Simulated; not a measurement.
# Al2Ru: energy landscapes, part 2 of 2

The task, for Al2Ru: disturb the structure and relax it again.

DFT PBEsol, scalar-relativistic, plane waves, PAW.

**7. Single point of the disturbed structure**

input.yaml

```yaml
crystal:
  lattice:
    - [-1.5606788835, 1.5606788835, 4.2115520667]
    - [1.5606788835, -1.5606788835, 4.2115520667]
    - [1.5606788835, 1.5606788835, -4.2115520667]
  atoms:
    - { symbol: Al, position: [0.7886553921, 0.6226986232, 0.0775430382] }
    - { symbol: Al, position: [0.2464599505, 0.3813849814, -0.1082188241] }
    - { symbol: Ru, position: [-0.0351153426, -0.0040836046, 0.030675786] }
basis:
  ecutwfc: 420
kpoints:
  mp_grid: { grid: [16, 16, 16] }
hamiltonian:
  xc: pbesol
scf:
  occupations: { method: gaussian, width: 0.15 }
output:
  forces: true
  stress: true
  eigenvalues: true
  write_density: true
  write_potential: true
  elf: true
  volumetric_format: npy
```

Command:

```bash
dft run input.yaml --threads 2 --pin off --max-ram 5120MiB --backend cpu --events-out ev --progress --plain --runs-dir out
```

The log of the run (excerpt; [...] marks lines left out):

```text
Warning: RAYON_NUM_THREADS=2 ignored (pool sized by the plan → 2); use --threads N
[...]
Pseudopotentials: kind: paw
Pseudopotential: Al, paw, valence charge 3, recommended cutoff 420 eV (normal), Al.paw
Pseudopotential: Ru, paw, valence charge 16, recommended cutoff 420 eV (normal), Ru.paw
Functional definition: PBEsol
[...]
Crystal: 3 atoms, lattice volume = 41.033 Å³
[...]
  atom   3  Ru    -1.70716367    -4.64264171     4.40652428
[...]
--- Stress (GPa, compression-positive) ---
       41.451134      -1.247553      -7.826445
       -1.247555      16.895207      -9.452508
       -7.826444      -9.452514      30.151305
  P = ⅓ Tr σ = 29.4992 GPa (294.992 kbar)
--- Band table (eV; the first three rows and the last of 2052) ---
  k-point 0: bands = ["-58.4352", "-28.6987", "-28.6543", "-28.2648", "3.1610", "8.3165", "9.4557", "11.3670", "11.8061", "12.1734", "12.7573", "16.5133", "18.8740", "19.6934", "19.9501"]
[...]
```

Wall time 79 s (2 threads of AMD EPYC 7R43 (Zen 3), shared host); peak memory 1.6 GiB.

Density in a lattice plane of the grid's cell (edges 4.75 and 4.75 Å, at 0.381 of the third edge), which holds Al.

Ten even steps from '0' (0.07 e/Å³) to '9' (0.45 e/Å³):
```
555420000024555555544455
654200000245555544333455
542000002455544433234455
531000135555444332234555
421112466554443222334455
433356776544433222334454
556788765443322222334455
778998754433222222234456
899987654332211122234567
999986543221111112334678
999875432211111122345678
999764322111111223456789
998654321111112234456789
986543221111122344566899
875433222122233445567899
765433222222234455667888
654433322222334555677877
554443321112345555677776
555443210002345556666665
555542000012455556655555
```
Columns run along the first of these edges and rows up along the second, over one cell in 24 and 20 even steps from the bottom left corner. Atoms in the plane (fractional): Al at (0.25, 0.89).

ELF in the same plane.

Ten even steps from ' ' (0.01) to '@' (0.76):
```
@@@@@@**::    ..    ..==********##****++++**%%@@
@@%%**::            --**########**++====++##%%@@
%%**::    ..    ..--**########**++==--==**##%%@@
**::          ..==**##########++==----++**%%%%%%
--        ..--++******######**==----==**######**
::......::==**********####**++----==++********==
==--==++++****++++****####**==--====++++****++==
********++++====++********++========++++++******
****++==========++******++==----======++++******
++==--------====++**++++==--------==++++********
----::------==++++++++==--------====++******++==
::::::----==++++++++==--------====++++**++++==--
::::----==++++**++====------==++++**++++==--::::
----==++++******++====--====++******++==--::::::
====++**######**++========++******++==----------
++**##%%%%%%##**++==----==++******++==----====++
##%%%%%%%%%%##**==::::::==++****++========++****
%%@@@@@@@@%%**--..    ..--++****++++++++****##%%
@@@@@@@@@@##--        ..==******++++****####%%%%
@@@@@@@@##::          ::++**********####**##%%@@
```
Columns run along the first of these edges and rows up along the second, over one cell in 24 and 20 even steps from the bottom left corner. Atoms in the plane (fractional): Al at (0.25, 0.89).

Both are smooth fields of the valence electrons: close to the nuclei they are not physical.

Outside the cores ELF peaks at 0.77 on the Al–Al line, 1.0 Å from Al; 0.76 between the atoms, 1.3 Å from Al; 0.75 on the Al–Ru line, 0.9 Å from Al.

**8. Relaxation of the disturbed structure**

input.yaml, as its differences from that of step 7:

```diff
@@ -25 +25,6 @@
   volumetric_format: npy
+relax:
+  adjacent_minimum: "off"
+  f_tol: 0.01
+  max_steps: 80
+  cell: { stress_tol: 0.1 }
```

Command:

```bash
dft run input.yaml --threads 2 --pin off --max-ram 5120MiB --backend cpu --events-out ev --progress --plain --runs-dir out
```

The log of the run:

```text
Warning: RAYON_NUM_THREADS=2 ignored (pool sized by the plan → 2); use --threads N
[... 7 set-up lines as earlier in the session ...]
Crystal: 3 atoms, lattice volume = 41.033 Å³
Basis set: ecut = 420 eV, 795 PW (Γ), exchange–correlation on 64×64×64 points (8 copies of the dense FFT grid, shifted against one another)
Bands: 15, of which v1, the nominal top of the filled ones, is band 11 counted from 1 (10 counted from 0)
[... 2 set-up lines as earlier in the session ...]
k-points: 2052 of 4096 (time reversal used)
[... 10 set-up lines as earlier in the session ...]
SCF iter   1: F=—  HF=-6864.954232 eV  |F-HF|=—  |Δ(HF+E_count)|=         —  Δρ=9.55e-3  dr2=4.64e-2  ethr=1.77e-3  ⟨swp⟩=5.1  Hψ=170412  notcnv=0
preconditioner: auto → Kerker (q_TF=auto, 2.459 Å⁻¹)  [metal: Δε(μ)=0.000 eV  Ē_g=7.493 eV  σ=0.150 eV  W_gap=0.00  n_scr=10 (ndim 8)  ℏωp=21.7 eV  f_vac=0.000  D(μ)=0.61/eV (n_scr^D=2)]
SCF iter   2: F=—  HF=-6864.946292 eV  |F-HF|=—  |Δ(HF+E_count)|=   7.94e-3  Δρ=4.18e-3  dr2=1.00e-2  ethr=2.11e-4  ⟨swp⟩=1.0  Hψ=47196  notcnv=0
SCF iter   3: F=—  HF=-6864.944591 eV  |F-HF|=—  |Δ(HF+E_count)|=   1.70e-3  Δρ=7.50e-4  dr2=2.26e-4  ethr=4.56e-5  ⟨swp⟩=2.1  Hψ=44965  notcnv=0
SCF iter   4: F=—  HF=-6864.944542 eV  |F-HF|=—  |Δ(HF+E_count)|=   5.00e-5  Δρ=1.33e-4  dr2=1.19e-5  ethr=1.03e-6  ⟨swp⟩=2.6  Hψ=53633  notcnv=0
SCF iter   5: F=—  HF=-6864.944516 eV  |F-HF|=—  |Δ(HF+E_count)|=   2.54e-5  Δρ=2.63e-5  dr2=2.48e-7  ethr=5.43e-8  ⟨swp⟩=2.2  Hψ=44757  notcnv=0
SCF iter   6: F=-6864.944516 eV  HF=-6864.944516 eV  |F-HF|=7.93e-9  |Δ(HF+E_count)|=   7.99e-8  Δρ=6.49e-6  dr2=1.61e-8  ethr=4.55e-10  ⟨swp⟩=9.0  Hψ=214521  notcnv=0
SCF 1 converged in 6 iterations: F = -6864.944516 eV  dr2 = 1.61e-8
relax step   1: F+E_penalty+E_count = -6864.94451608 eV  Δ(F+E_penalty+E_count) = +0.000e0 eV  max|allowed force component| = 6.372e0 eV/Å  Δτ_max = 0.0000 Å  P = +29.499 GPa  Ω = 41.033 Å³  (6 SCF iters, dr2 threshold 1.00e-7 eV, accepted)
Crystal: 3 atoms, lattice volume = 42.042 Å³
Basis set: ecut = 420 eV, 813 PW (Γ), exchange–correlation on 64×64×64 points (8 copies of the dense FFT grid, shifted against one another)
[... 2 set-up lines as earlier in the session ...]
iter 1 solved again at ethr=1.44e-3 eV; its pass at ethr=3.10e-3 eV (dr2=3.17e-1 eV) is discarded
SCF iter   1: F=—  HF=-6866.838044 eV  |F-HF|=—  |Δ(HF+E_count)|=         —  Δρ=2.82e-2  dr2=3.17e-1  ethr=1.44e-3  ⟨swp⟩=1.0  Hψ=197804  notcnv=0
preconditioner: auto → Kerker (q_TF=auto, 2.449 Å⁻¹)  [metal: Δε(μ)=0.017 eV  Ē_g=7.207 eV  σ=0.150 eV  W_gap=0.06  n_scr=10 (ndim 8)  ℏωp=21.4 eV  f_vac=0.000  D(μ)=0.31/eV (n_scr^D=0)]
SCF iter   2: F=—  HF=-6866.786288 eV  |F-HF|=—  |Δ(HF+E_count)|=   5.18e-2  Δρ=1.45e-2  dr2=9.07e-2  ethr=1.44e-3  ⟨swp⟩=1.3  Hψ=31421  notcnv=0
SCF iter   3: F=—  HF=-6866.764236 eV  |F-HF|=—  |Δ(HF+E_count)|=   2.21e-2  Δρ=2.32e-3  dr2=2.98e-3  ethr=4.12e-4  ⟨swp⟩=2.3  Hψ=45418  notcnv=0
SCF iter   4: F=—  HF=-6866.763293 eV  |F-HF|=—  |Δ(HF+E_count)|=   9.43e-4  Δρ=5.61e-4  dr2=1.50e-4  ethr=1.35e-5  ⟨swp⟩=2.3  Hψ=49269  notcnv=0
SCF iter   5: F=—  HF=-6866.763243 eV  |F-HF|=—  |Δ(HF+E_count)|=   4.95e-5  Δρ=1.59e-4  dr2=1.15e-5  ethr=6.81e-7  ⟨swp⟩=2.5  Hψ=51981  notcnv=0
SCF iter   6: F=—  HF=-6866.763241 eV  |F-HF|=—  |Δ(HF+E_count)|=   2.69e-6  Δρ=2.85e-5  dr2=3.63e-7  ethr=5.25e-8  ⟨swp⟩=2.5  Hψ=45481  notcnv=0
SCF iter   7: F=-6866.763240 eV  HF=-6866.763240 eV  |F-HF|=2.38e-8  |Δ(HF+E_count)|=   1.20e-7  Δρ=8.27e-6  dr2=3.12e-8  ethr=1.36e-9  ⟨swp⟩=8.8  Hψ=201524  notcnv=0
SCF 2 converged in 7 iterations: F = -6866.763240 eV  dr2 = 3.12e-8
relax step   2: F+E_penalty+E_count = -6866.76324040 eV  Δ(F+E_penalty+E_count) = -1.819e0 eV  max|allowed force component| = 2.673e0 eV/Å  Δτ_max = 0.1948 Å  P = +6.001 GPa  Ω = 42.042 Å³  energy of the carried Pulay correction = -3.752e-4 eV  (7 SCF iters, dr2 threshold 3.00e-7 eV, accepted)
Crystal: 3 atoms, lattice volume = 41.070 Å³
Basis set: ecut = 420 eV, 793 PW (Γ), exchange–correlation on 64×64×64 points (8 copies of the dense FFT grid, shifted against one another)
iter 1 solved again at ethr=1.14e-3 eV; its pass at ethr=3.10e-3 eV (dr2=2.52e-1 eV) is discarded
SCF iter   1: F=—  HF=-6867.529785 eV  |F-HF|=—  |Δ(HF+E_count)|=         —  Δρ=2.63e-2  dr2=2.52e-1  ethr=1.14e-3  ⟨swp⟩=1.0  Hψ=192172  notcnv=0
preconditioner: auto → Kerker (q_TF=auto, 2.459 Å⁻¹)  [metal: Δε(μ)=0.072 eV  Ē_g=7.293 eV  σ=0.150 eV  W_gap=0.26  n_scr=10 (ndim 8)  ℏωp=21.7 eV  f_vac=0.000  D(μ)=0.11/eV (n_scr^D=0)]
SCF iter   2: F=—  HF=-6867.486224 eV  |F-HF|=—  |Δ(HF+E_count)|=   4.36e-2  Δρ=1.29e-2  dr2=4.98e-2  ethr=1.14e-3  ⟨swp⟩=2.8  Hψ=46666  notcnv=0
SCF iter   3: F=—  HF=-6867.475941 eV  |F-HF|=—  |Δ(HF+E_count)|=   1.03e-2  Δρ=6.04e-3  dr2=1.55e-2  ethr=2.26e-4  ⟨swp⟩=1.0  Hψ=33612  notcnv=0
SCF iter   4: F=—  HF=-6867.471307 eV  |F-HF|=—  |Δ(HF+E_count)|=   4.63e-3  Δρ=8.14e-4  dr2=3.53e-4  ethr=7.06e-5  ⟨swp⟩=2.3  Hψ=44553  notcnv=0
SCF iter   5: F=—  HF=-6867.471202 eV  |F-HF|=—  |Δ(HF+E_count)|=   1.05e-4  Δρ=2.02e-4  dr2=1.11e-5  ethr=1.60e-6  ⟨swp⟩=2.1  Hψ=45530  notcnv=0
SCF iter   6: F=—  HF=-6867.471202 eV  |F-HF|=—  |Δ(HF+E_count)|=   1.46e-7  Δρ=6.33e-5  dr2=1.28e-6  ethr=5.03e-8  ⟨swp⟩=2.1  Hψ=52714  notcnv=0
SCF iter   7: F=-6867.471201 eV  HF=-6867.471201 eV  |F-HF|=2.52e-8  |Δ(HF+E_count)|=   2.23e-7  Δρ=1.14e-5  dr2=4.24e-8  ethr=1.36e-9  ⟨swp⟩=9.0  Hψ=210728  notcnv=0
SCF 3 converged in 7 iterations: F = -6867.471201 eV  dr2 = 4.24e-8
relax step   3: F+E_penalty+E_count = -6867.47120142 eV  Δ(F+E_penalty+E_count) = -7.080e-1 eV  max|allowed force component| = 8.444e-1 eV/Å  Δτ_max = 0.1950 Å  P = +0.982 GPa  Ω = 41.070 Å³  energy of the carried Pulay correction = -1.398e-5 eV  (7 SCF iters, dr2 threshold 3.00e-7 eV, accepted)
[... 11 lines left out ...]
relax step   4: F+E_penalty+E_count = -6867.56559613 eV  Δ(F+E_penalty+E_count) = -9.439e-2 eV  max|allowed force component| = 2.064e-1 eV/Å  Δτ_max = 0.0750 Å  P = +1.378 GPa  Ω = 40.783 Å³  energy of the carried Pulay correction = +9.410e-5 eV  (6 SCF iters, dr2 threshold 3.00e-7 eV, accepted)
[... 12 lines left out ...]
relax step   5: F+E_penalty+E_count = -6867.57402804 eV  Δ(F+E_penalty+E_count) = -8.432e-3 eV  max|allowed force component| = 3.461e-3 eV/Å  Δτ_max = 0.0061 Å  P = -0.022 GPa  Ω = 41.041 Å³  energy of the carried Pulay correction = -3.039e-6 eV  (6 SCF iters, dr2 threshold 3.00e-7 eV, accepted)
[... 13 lines left out ...]
relax step   6: F+E_penalty+E_count = -6867.57403806 eV  Δ(F+E_penalty+E_count) = -1.002e-5 eV  max|allowed force component| = 2.388e-4 eV/Å  Δτ_max = 0.0003 Å  P = -0.002 GPa  Ω = 41.036 Å³  energy of the carried Pulay correction = -1.083e-6 eV  (6 SCF iters, accepted)
[... 1 set-up line as earlier in the session ...]
iter 1 solved again at ethr=6.05e-8 eV; its pass at ethr=3.10e-3 eV (dr2=1.33e-5 eV) is discarded
SCF iter   1: F=—  HF=-6867.574034 eV  |F-HF|=—  |Δ(HF+E_count)|=         —  Δρ=1.01e-6  dr2=3.84e-10  ethr=6.05e-8  ⟨swp⟩=3.0  Hψ=248855  notcnv=0
eigensolver tolerance schedule: the retry pair's looser diagonalisation over-reported the residual by 34664.21 of it (diagonalisation noise at 2.10 of the residual, at the tolerance the schedule requests for it); recorded, not acted on — ethr = c·dr2/N_el stays at c = 1.0e-1
SCF iter   2: F=—  HF=-6867.574039 eV  |F-HF|=—  |Δ(HF+E_count)|=   4.79e-6  Δρ=5.15e-7  dr2=6.80e-11  ethr=1.75e-12  ⟨swp⟩=3.1  Hψ=70375  notcnv=0
iter 3 did not close the SCF: its close was put off for the readings that it lacked (scf_convergence_deferred on its scf_iter line)
SCF iter   3: F=-6867.574039 eV  HF=-6867.574039 eV  |F-HF|=9.09e-12  |Δ(HF+E_count)|=  1.82e-12  Δρ=3.50e-7  dr2=3.03e-11  ethr=1.00e-12  ⟨swp⟩=1.0  Hψ=30780  notcnv=0
iter 4 did not close the SCF: its close was put off for the readings that it lacked (scf_convergence_deferred on its scf_iter line)
SCF iter   4: F=-6867.574039 eV  HF=-6867.574039 eV  |F-HF|=9.09e-13  |Δ(HF+E_count)|=  3.64e-12  Δρ=7.61e-8  dr2=2.05e-12  ethr=1.00e-12  ⟨swp⟩=1.0  Hψ=30780  notcnv=0
iter 5 did not close the SCF: its close was put off for the readings that it lacked (scf_convergence_deferred on its scf_iter line)
SCF iter   5: F=-6867.574039 eV  HF=-6867.574039 eV  |F-HF|=0.00e0  |Δ(HF+E_count)|=  9.09e-13  Δρ=4.00e-8  dr2=6.57e-13  ethr=1.00e-12  ⟨swp⟩=1.0  Hψ=30780  notcnv=0
iter 6 did not close the SCF: its close was put off for the readings that it lacked (scf_convergence_deferred on its scf_iter line)
SCF iter   6: F=-6867.574039 eV  HF=-6867.574039 eV  |F-HF|=9.09e-13  |Δ(HF+E_count)|=  9.09e-13  Δρ=1.96e-8  dr2=1.64e-13  ethr=1.00e-12  ⟨swp⟩=1.0  Hψ=30780  notcnv=0
SCF iter   7: F=-6867.574039 eV  HF=-6867.574039 eV  |F-HF|=9.09e-13  |Δ(HF+E_count)|=  1.82e-12  Δρ=8.53e-9  dr2=3.21e-14  ethr=1.00e-12  ⟨swp⟩=2.3  Hψ=92986  notcnv=0
SCF 7 converged in 7 iterations: F = -6867.574039 eV  dr2 = 3.21e-14
relax step   7: F+E_penalty+E_count = -6867.57403861 eV  Δ(F+E_penalty+E_count) = -5.499e-7 eV  max|allowed force component| = 2.390e-4 eV/Å  Δτ_max = 0.0000 Å  P = -0.008 GPa  Ω = 41.036 Å³  stress off target by 1.94e-2 GPa  SCF on the basis re-selected at this cell (its energy is not comparable with the rows above)  (7 SCF iters)
basis re-selected at this cell: Δ(F+E_penalty+E_count) = -5.499e-7 eV, ΔP = -0.006 GPa vs the last step (what re-selecting the basis moved, of the pressure what is left beyond the Pulay correction that the steps carried, after the strain that the cell walked since its last selection, with what the two solves' SCF thresholds leave and, on support functions, any second-order correction that the steps lacked; it is no measure of the basis error at this ecutwfc). This SCF's stress stands 1.94e-2 GPa from its target on what of the cell is left free (relax.cell.stress_tol is 1.00e-1 GPa) and its largest allowed force component is 2.39e-4 eV/Å (relax.f_tol is 1.00e-2 eV/Å): within both
SCF converged after 7 iterations
Free energy (F): -6867.574039 eV
Harris-Foulkes:  -6867.574039 eV  (|F-HF|=9.09e-13)
Internal energy: -6867.570856 eV  (E = F + TS)
E sigma→0 (E₀):  -6867.572447 eV
Entropy (-TS):   -0.003183 eV (-1.061 meV/atom)
Fermi energy:    14.031229 eV
--- Per-component energies (eV) ---
  E_band       = -145.176998
  E_kinetic    = 566.778820
  E_local      = -2142.175546  (includes V_loc(G=0)·N_el)
  E_nonlocal   = 366.042241
  E_hartree    = 797.846014
  E_xc         = -271.167112
  E_vxc        = -300.739469  (∫ρ·V_xc dr)
  E_paw        = -4309.877790  (= ΣΔE_a)
  E_vpaw       = -230.774884  (= ΣTr[D̂ρ^β])
  E_aug_tail   = -0.000194  (compensation charges beyond the density's cutoff)
  E_ewald      = -1875.308863
  E_core_change = 0.291574  (= ΣΔE_core)
  E_smearing   = -0.003183  (= −TS)
  E_closure    = 0.000000  (closes the sum)
  Σ components = -6867.574039   (vs F -6867.574039, Δ=0.00e0)
--- Forces (eV/Å), atoms counted from 1 ---
  atom   1  Al    -0.00001631     0.00008204    -0.00023898
  atom   2  Al     0.00006807     0.00004723     0.00021354
  atom   3  Ru    -0.00005177    -0.00012927     0.00002544
  max |Σ_I F_I| component: 9.45e-11 eV/Å
--- Stress (GPa, compression-positive) ---
       -0.005363      -0.000334      -0.000049
       -0.000334      -0.019052      -0.002621
       -0.000049      -0.002621       0.000705
  P = ⅓ Tr σ = -0.0079 GPa (-0.079 kbar)
--- Band table (eV; the first three rows and the last of 2052) ---
  k-point 0: bands = ["-58.4700", "-28.5156", "-28.5154", "-28.4383", "3.1207", "8.6081", "10.2042", "12.0430", "12.0438", "12.0997", "13.0774", "16.4738", "18.6889", "20.1262", "20.1281"]
  k-point 1: bands = ["-58.4693", "-28.5203", "-28.5199", "-28.4373", "3.2493", "8.7198", "10.2609", "11.4490", "11.8714", "12.7900", "12.9100", "16.4470", "18.2309", "19.4637", "19.9077"]
  k-point 2: bands = ["-58.4674", "-28.5340", "-28.5328", "-28.4345", "3.6296", "9.0365", "10.4326", "10.9591", "11.4203", "12.4397", "13.5262", "16.3981", "17.6225", "18.4114", "19.5139"]
  k-point 2051: bands = ["-58.4699", "-28.5157", "-28.5155", "-28.4408", "4.9738", "5.5983", "10.0414", "11.4210", "12.4842", "12.4849", "13.1036", "17.1762", "17.1782", "20.3320", "20.5706"]
--- Relaxed structure (6 steps of the walk, 6 accepted, 1 SCFs on fresh bases) ---
  F+E_penalty+E_count = -6867.57403861 eV   max|allowed force component| = 2.390e-4 eV/Å   (the final SCF, on the basis selected at the relaxed cell)
  cell:  # Å, volume = 41.0355 Å³
    - [-1.5608874024436339, 1.5610332027381015, 4.210414060690617]
    - [1.5608887670974327, -1.5609697168028176, 4.210391040347833]
    - [1.560891233624704, 1.5609735479838878, -4.210390534646767]
  atoms:
    - { symbol: Al, position: [0.6590820773027076, 0.659084676280132, -1.3552078167896047e-6] }
    - { symbol: Al, position: [0.3409150494940886, 0.3409143205966839, -3.0135413216328534e-6] }
    - { symbol: Ru, position: [2.873203203340913e-6, 1.0031231839385954e-6, 4.368849138467751e-6] }
```

Run time: 8.6 min. Hardware: 2 threads of AMD EPYC 7R43 (Zen 3), shared host; peak memory 1.8 GiB.

Step by step:

| step | energy from step 1 (eV/cell) | largest force component (eV/Å) | pressure (GPa) | volume (Å³) |
| --- | --- | --- | --- | --- |
| 1 | 0.0000 | 6.3724 | 29.50 | 41.03 |
| 2 | -1.8187 | 2.6732 | 6.00 | 42.04 |
| 3 | -2.5267 | 0.8444 | 0.98 | 41.07 |
| 4 | -2.6211 | 0.2064 | 1.38 | 40.78 |
| 5 | -2.6295 | 0.0035 | -0.02 | 41.04 |
| 6 | -2.6295 | 0.0002 | 0.00 | 41.04 |
| 7 | -2.6295 | 0.0002 | -0.01 | 41.04 |

Step 1 is the start. Step 7 repeats the geometry before it on a plane-wave basis chosen anew for that cell, so its energy need not be comparable with the rows above.

|  | before | after | change |
| --- | --- | --- | --- |
| a (Å) | 4.755 | 4.754 | 0.0 % |
| b (Å) | 4.755 | 4.754 | 0.0 % |
| c (Å) | 4.755 | 4.754 | 0.0 % |
| α (°) | 141.68 | 141.66 | 0.0 % |
| β (°) | 141.68 | 141.66 | 0.0 % |
| γ (°) | 55.32 | 55.34 | 0.0 % |
| volume (Å³/atom) | 13.68 | 13.68 | 0.0 % |
| shortest distance (Å) | 2.082 | 2.582 | +24.1 % |
| space group (0.01 Å) | P1 | I4/mmm | changed |

The maps below are laid out on this run's own conventional cell (a, b, c = 3.122, 3.122, 8.421 Å).

Density in a lattice plane of the grid's cell (edges 3.12 and 8.42 Å, at 0.000 of the third edge), which holds Al and Ru.

Values in e/Å³, 12 rows by 6 columns:
```
 3.11  1.44  0.35  0.23  0.35  1.44
 0.30  0.27  0.21  0.18  0.21  0.27
 0.22  0.23  0.18  0.15  0.18  0.23
 0.06  0.11  0.21  0.18  0.21  0.11
 0.15  0.23  0.25  0.23  0.25  0.23
 0.24  0.25  0.25  0.26  0.25  0.25
 0.15  0.23  0.25  0.23  0.25  0.23
 0.06  0.11  0.21  0.18  0.21  0.11
 0.22  0.23  0.18  0.15  0.18  0.23
 0.30  0.27  0.21  0.18  0.21  0.27
 3.11  1.44  0.35  0.23  0.35  1.44
10.08  5.70  0.57  0.26  0.57  5.70
```
Columns run along the first of these edges and rows up along the second, over one cell in 6 and 12 even steps from the bottom left corner. Atoms in the plane (fractional): Al at (1.00, 0.66), Al at (0.00, 0.34), Ru at (0.00, 0.00).

ELF in the same plane.

Values, 12 rows by 6 columns:
```
0.51 0.41 0.27 0.43 0.27 0.41
0.47 0.49 0.45 0.38 0.45 0.49
0.52 0.54 0.39 0.25 0.39 0.54
0.09 0.04 0.41 0.38 0.41 0.04
0.12 0.38 0.51 0.43 0.51 0.38
0.48 0.49 0.43 0.40 0.43 0.49
0.12 0.38 0.51 0.43 0.51 0.38
0.09 0.04 0.41 0.38 0.41 0.04
0.52 0.54 0.39 0.25 0.39 0.54
0.47 0.49 0.45 0.38 0.45 0.49
0.51 0.41 0.27 0.43 0.27 0.41
0.14 0.60 0.19 0.40 0.19 0.60
```
Columns run along the first of these edges and rows up along the second, over one cell in 6 and 12 even steps from the bottom left corner. Atoms in the plane (fractional): Al at (1.00, 0.66), Al at (0.00, 0.34), Ru at (0.00, 0.00).

Both are smooth fields of the valence electrons: close to the nuclei they are not physical.

Outside the cores ELF peaks at 0.75 on the Al–Ru line, 1.1 Å from Al; 0.54 beside Al, off the lines to its neighbours, 1.1 Å from Al.

**9. What came out**

This closing draws on all 2 parts. Changes of volume or cell count from the first structure of part 1.

```
                                                                           quantity                                        value
                  cost of the disturbance (test of stability by relaxation, step 3)                                 3.0 meV/atom
end of the relaxation, from the reference (test of stability by relaxation, step 3)                                -0.0 meV/atom
                        final space group (test of stability by relaxation, step 3)  I4/mmm (tolerance 0.05 Å; reference I4/mmm)
                            volume change (test of stability by relaxation, step 3)                                      +0.00 %
                    cost of the disturbance (symmetry broken, then relaxed, step 6)                               876.5 meV/atom
  end of the relaxation, from the reference (symmetry broken, then relaxed, step 6)                                -0.0 meV/atom
                          final space group (symmetry broken, then relaxed, step 6)  I4/mmm (tolerance 0.05 Å; reference I4/mmm)
                              volume change (symmetry broken, then relaxed, step 6)                                      +0.01 %
```

In words: Test of stability by relaxation, step 3: the relaxation returns to the undisturbed structure, within 1.5 meV/atom: a sign of a true local minimum against this disturbance. Symmetry broken, then relaxed, step 6: the relaxation returns to the undisturbed structure, within 1.5 meV/atom: a sign of a true local minimum against this disturbance.
